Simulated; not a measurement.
# C3H12InN: single points with varied inputs, part 2 of 2

Gaussian basis; the settings change from run to run.

### Step 8. revPBE0/ANO-RCC-VTZP

in.yaml

```yaml
crystal:
  periodic: [false, false, false]
  atoms:
    - {symbol: C, position_ang: [-0.217032, 0.246054, -1.501506]}
    - {symbol: N, position_ang: [0.147605, -0.074291, -0.124631]}
    - {symbol: C, position_ang: [1.414491, 0.559344, 0.228766]}
    - {symbol: C, position_ang: [0.231455, -1.520291, 0.058212]}
    - {symbol: In, position_ang: [-1.549261, 0.772592, 1.322632]}
    - {symbol: H, position_ang: [-0.306202, 1.327254, -1.613249]}
    - {symbol: H, position_ang: [0.538534, -0.125747, -2.207140]}
    - {symbol: H, position_ang: [-1.179512, -0.208413, -1.739271]}
    - {symbol: H, position_ang: [1.656500, 0.336257, 1.268521]}
    - {symbol: H, position_ang: [1.325456, 1.640558, 0.116992]}
    - {symbol: H, position_ang: [2.229474, 0.198891, -0.413819]}
    - {symbol: H, position_ang: [0.473688, -1.743165, 1.097965]}
    - {symbol: H, position_ang: [1.003244, -1.956619, -0.590638]}
    - {symbol: H, position_ang: [-0.731128, -1.974613, -0.179403]}
    - {symbol: H, position_ang: [-1.382127, 2.439817, 0.858733]}
    - {symbol: H, position_ang: [-2.855853, -0.156966, 0.650708]}
    - {symbol: H, position_ang: [-0.818531, 0.238937, 2.807231]}
basis:
  gaussian: {orbitals: ANO-RCC-VTZP}
hamiltonian: {xc: {name: revPBE0}}
output: {forces: true}
```

Started as:

```
dft run in.yaml --threads 4 --pin off --events-out ev --progress --plain --max-ram 11315MiB
```

Log:

```text
Functional definition: revPBE0
  name "revPBE0"
  cite "Zhang & Yang, Phys. Rev. Lett. 80, 890 (1998) doi:10.1103/PhysRevLett.80.890"
  cite "Adamo & Barone, J. Chem. Phys. 110, 6158 (1999) doi:10.1063/1.478522"
  cite "Perdew, Burke & Ernzerhof, Phys. Rev. Lett. 77, 3865 (1996) doi:10.1103/PhysRevLett.77.3865"
  parameter a = 0.25
  parameter kappa = 1.245
  parameter beta = 0.06672455060314922
  exchange = (1 - a)*pbe_x(kappa = kappa, mu = beta*pi^2/3) + a*exact_x
  correlation = pbe_c(beta = beta)
2389 factors; their error is unknown
mean field evaluation 1: about -164814.1805 eV, gradient 5.8e1 eV
mean field evaluation 2: about -164810.0217 eV, gradient 7.1e1 eV
mean field evaluation 4: about -164821.9263 eV, gradient 3.5e0 eV
mean field evaluation 8: about -164821.9446 eV, gradient 4.7e-2 eV
mean field evaluation 16: about -164822.0338 eV, gradient 5.5e-5 eV
mean field -164822.03383488 eV, -6057.0980230446 hartree, gradient 5.5e-5 eV, S^2 0.000000; 0 other end points of the search recorded, 0 dependent functions left out
the calculation of the forces begins
reference -164822.03391876 eV, -6057.0980261274 hartree; 43, 43 occupied and 313, 313 virtual orbitals, 2389 factors
Total energy: -164822.03391876 eV, -6057.0980261274 hartree
Relativity: scalar
Atom 0 at    -0.217032     0.246054    -1.501506 Å, force    -0.053722     0.048242    -0.215834 eV/Å
Atom 1 at     0.147605    -0.074291    -0.124631 Å, force    -0.033972     0.016948     0.029101 eV/Å
Atom 2 at     1.414491     0.559344     0.228766 Å, force     0.199222     0.096795     0.052218 eV/Å
Atom 3 at     0.231455    -1.520291     0.058212 Å, force     0.015907    -0.225491     0.025946 eV/Å
Atom 4 at    -1.549261     0.772592     1.322632 Å, force    -0.107690     0.053692     0.091575 eV/Å
Atom 5 at    -0.306202     1.327254    -1.613249 Å, force     0.001347    -0.025672    -0.012318 eV/Å
Atom 6 at     0.538534    -0.125747    -2.207140 Å, force    -0.023327     0.013591    -0.004697 eV/Å
Atom 7 at    -1.179512    -0.208413    -1.739271 Å, force     0.023452     0.013334    -0.009052 eV/Å
Atom 8 at     1.656500     0.336257     1.268521 Å, force     0.008374     0.010412    -0.025192 eV/Å
Atom 9 at     1.325456     1.640558     0.116992 Å, force     0.016741    -0.022680     0.004055 eV/Å
Atom 10 at     2.229474     0.198891    -0.413819 Å, force     0.000557     0.018165     0.020380 eV/Å
Atom 11 at     0.473688    -1.743165     1.097965 Å, force    -0.002837    -0.009288    -0.026762 eV/Å
Atom 12 at     1.003244    -1.956619    -0.590638 Å, force    -0.016718    -0.012086     0.018009 eV/Å
Atom 13 at    -0.731128    -1.974613    -0.179403 Å, force     0.027739    -0.003397     0.005667 eV/Å
Atom 14 at    -1.382127     2.439817     0.858733 Å, force    -0.008934     0.058517    -0.002106 eV/Å
Atom 15 at    -2.855853    -0.156966     0.650708 Å, force    -0.054521    -0.021596    -0.008754 eV/Å
Atom 16 at    -0.818531     0.238937     2.807231 Å, force     0.008383    -0.009485     0.057766 eV/Å
Dipole moment:     0.640105    -0.319459    -0.545938 e Å
```

Wall time 24 s (4 threads of Arm Neoverse V2, shared host); peak memory 2.5 GiB.

Largest force 0.228 eV/Å, dipole 4.32 D.

### Step 9. B3LYP/def2-TZVPP

This run has D3(BJ) with three-body dispersion, high accuracy.

Changes to in.yaml since step 8:

```diff
@@ -21,4 +21,5 @@
 basis:
-  gaussian: {orbitals: ANO-RCC-VTZP}
-hamiltonian: {xc: {name: revPBE0}}
+  gaussian: {orbitals: def2-TZVPP}
+hamiltonian: {xc: {name: B3LYP}, dispersion: d3bjatm}
+accuracy: high
 output: {forces: true}
```

The command is unchanged.

Log:

```text
Functional definition: B3LYP
  name "B3LYP"
  cite "Stephens, Devlin, Chabalowski & Frisch, J. Phys. Chem. 98, 11623 (1994) doi:10.1021/j100096a001"
  cite "Becke, Phys. Rev. A 38, 3098 (1988) doi:10.1103/PhysRevA.38.3098"
  cite "Lee, Yang & Parr, Phys. Rev. B 37, 785 (1988) doi:10.1103/PhysRevB.37.785"
  cite "Vosko, Wilk & Nusair, Can. J. Phys. 58, 1200 (1980) doi:10.1139/p80-159"
  parameter a0 = 0.2
  parameter ax = 0.72
  parameter ac = 0.81
  exchange = (1 - a0 - ax)*slater_x + ax*b88_x + a0*exact_x
  correlation = (1 - ac)*vwn_rpa_c + ac*lyp_c
6465 factors; integrals over basis functions are off by at most 3.2e-8 eV
mean field evaluation 1: about -9963.2849 eV, gradient 6.8e1 eV
mean field evaluation 2: about -9952.5894 eV, gradient 9.5e1 eV
mean field evaluation 4: about -9973.8851 eV, gradient 5.3e0 eV
mean field evaluation 8: about -9974.0604 eV, gradient 1.7e-1 eV
mean field evaluation 16: about -9974.0605 eV, gradient 2.5e-5 eV
mean field -9974.06045295 eV, -366.5399609849 hartree, gradient 2.8e-8 eV, S^2 0.000000; 0 other end points of the search recorded, 0 dependent functions left out
the calculation of the forces begins
reference -9974.06050635 eV, -366.5399629475 hartree; 29, 29 occupied and 313, 313 virtual orbitals, 6465 factors
Total energy: -9974.77322562 eV, -366.5661548975 hartree
Atom 0 at    -0.217032     0.246054    -1.501506 Å, force    -0.129342     0.099958    -0.321644 eV/Å
Atom 1 at     0.147605    -0.074291    -0.124631 Å, force    -0.045411     0.022636     0.039226 eV/Å
Atom 2 at     1.414491     0.559344     0.228766 Å, force     0.288590     0.180310     0.120977 eV/Å
Atom 3 at     0.231455    -1.520291     0.058212 Å, force    -0.014477    -0.352427     0.077430 eV/Å
Atom 4 at    -1.549261     0.772592     1.322632 Å, force    -0.095554     0.047608     0.081390 eV/Å
Atom 5 at    -0.306202     1.327254    -1.613249 Å, force     0.007948    -0.081944    -0.003348 eV/Å
Atom 6 at     0.538534    -0.125747    -2.207140 Å, force    -0.047994     0.024234     0.036560 eV/Å
Atom 7 at    -1.179512    -0.208413    -1.739271 Å, force     0.074313     0.034913     0.006315 eV/Å
Atom 8 at     1.656500     0.336257     1.268521 Å, force    -0.006770     0.019417    -0.079766 eV/Å
Atom 9 at     1.325456     1.640558     0.116992 Å, force     0.018248    -0.079983     0.007717 eV/Å
Atom 10 at     2.229474     0.198891    -0.413819 Å, force    -0.043894     0.025056     0.040884 eV/Å
Atom 11 at     0.473688    -1.743165     1.097965 Å, force    -0.014492     0.005864    -0.080818 eV/Å
Atom 12 at     1.003244    -1.956619    -0.590638 Å, force    -0.046872     0.019930     0.040574 eV/Å
Atom 13 at    -0.731128    -1.974613    -0.179403 Å, force     0.077269     0.023707     0.016246 eV/Å
Atom 14 at    -1.382127     2.439817     0.858733 Å, force     0.000933     0.046076    -0.009246 eV/Å
Atom 15 at    -2.855853    -0.156966     0.650708 Å, force    -0.038319    -0.022879    -0.014999 eV/Å
Atom 16 at    -0.818531     0.238937     2.807231 Å, force     0.015825    -0.012476     0.042498 eV/Å
Dipole moment:     0.642566    -0.320688    -0.548041 e Å
```

Run time: 46 s. Hardware: 4 threads of Arm Neoverse V2, shared host; peak memory 4.5 GiB.

Largest force 0.361 eV/Å, dipole 4.34 D.

### Step 10. SVWN5/x2c-TZVPPall

This run has a grid of angular degree 47, the search for lower states set to off.

Changes to in.yaml since step 9:

```diff
@@ -21,5 +21,4 @@
 basis:
-  gaussian: {orbitals: def2-TZVPP}
-hamiltonian: {xc: {name: B3LYP}, dispersion: d3bjatm}
-accuracy: high
-output: {forces: true}
+  gaussian: {orbitals: x2c-TZVPPall, final_grid: {core_spheres: 20, valence_spheres: 16, degree: 47}}
+hamiltonian: {xc: {name: SVWN5}}
+scf: {lower_state_search: off}
```

Launched as before.

Log:

```text
Functional definition: SVWN5
  name "SVWN5"
  cite "Dirac, Proc. Camb. Phil. Soc. 26, 376 (1930) doi:10.1017/S0305004100016108"
  cite "Slater, Phys. Rev. 81, 385 (1951) doi:10.1103/PhysRev.81.385"
  cite "Vosko, Wilk & Nusair, Can. J. Phys. 58, 1200 (1980) doi:10.1139/p80-159"
  exchange = slater_x
  correlation = vwn5_c
these checks for a lower state are left out or cut short: stability, starts, cluster_reference, orbital_swaps, neighbouring_geometries, increment
1956 factors; their error is unknown
mean field evaluation 1: about -164612.8589 eV, gradient 8.4e1 eV
mean field evaluation 2: about -164570.8774 eV, gradient 1.5e2 eV
mean field evaluation 4: about -164628.9579 eV, gradient 1.2e1 eV
mean field evaluation 8: about -164629.2102 eV, gradient 2.6e-1 eV
mean field evaluation 16: about -164629.1728 eV, gradient 1.9e-4 eV
mean field -164629.17281385 eV, -6050.0105112479 hartree, gradient 7.4e-6 eV, S^2 0.000000; 0 other end points of the search recorded, 0 dependent functions left out
reference -164629.17286430 eV, -6050.0105131019 hartree; 43, 43 occupied and 309, 309 virtual orbitals, 1956 factors
Total energy: -164629.17286430 eV, -6050.0105131019 hartree
Relativity: scalar
Checks for a lower state left out: stability, starts, cluster_reference, orbital_swaps, neighbouring_geometries, increment
```

Wall time 2.6 s (4 threads of Arm Neoverse V2, shared host); peak memory 0.65 GiB.

### Step 11. All runs side by side

| level | charge | multiplicity | geometry | functions | energy (eV) | time |
| --- | --- | --- | --- | --- | --- | --- |
| BHLYP/STO-3G | 0 | 1 | shaken | 59 | -159390.646 | 0.85 s |
| CAM-B3LYP/def2-mTZVP | 0 | 3 | shaken | 148 | -9959.491 | 11 s |
| r2SCANh/def2-TZVPD | 0 | 1 | shaken | 312 | -9958.932 | 12 s |
| RPBE/STO-3G | 0 | 1 | relaxed | 59 | -159426.979 | 0.8 s |
| CAM-B3LYP/def2-TZVPD | 0 | 1 | relaxed | 312 | -9968.919 | 10 s |
| wB97/def2-TZVPD | 0 | 1 | relaxed | 312 | -9972.097 | 13 s |
| revPBE0/ANO-RCC-VTZP | 0 | 1 | relaxed | 356 | -164822.034 | 24 s |
| B3LYP/def2-TZVPP | 0 | 1 | relaxed | 342 | -9974.773 | 46 s |
| SVWN5/x2c-TZVPPall | 0 | 1 | relaxed | 352 | -164629.173 | 2.6 s |

### Step 12. Results

This closing draws on all 2 parts.

| quantity | value |
| --- | --- |
| runs | 9 |
| quickest | RPBE/STO-3G, 0.8 s |
| slowest | B3LYP/def2-TZVPP, 46 s |
| spread of total energies, same state and geometry | 154853.1 eV |
| dipole, same state and geometry | 4.32 to 4.34 D |

Run time spans a factor of 57, from RPBE/STO-3G to B3LYP/def2-TZVPP. The jobs differ in tasks and options as well as level. The totals spread over 154853 eV; they can't be compared across methods or bases. Some of these runs are scalar-relativistic and others not, which shifts the totals of all-electron atoms past neon by several eV an atom and more; core potentials, where a basis has them, take the core out of the total altogether. At the PBE0-D4/def2-TZVP geometry and in the same state, the sound runs without point charges leave forces up to 0.36 eV/Å (B3LYP/def2-TZVPP), against 15.3 eV/Å where the atoms were moved. At that geometry and state the dipole changes by 0 % between the lowest and highest value.
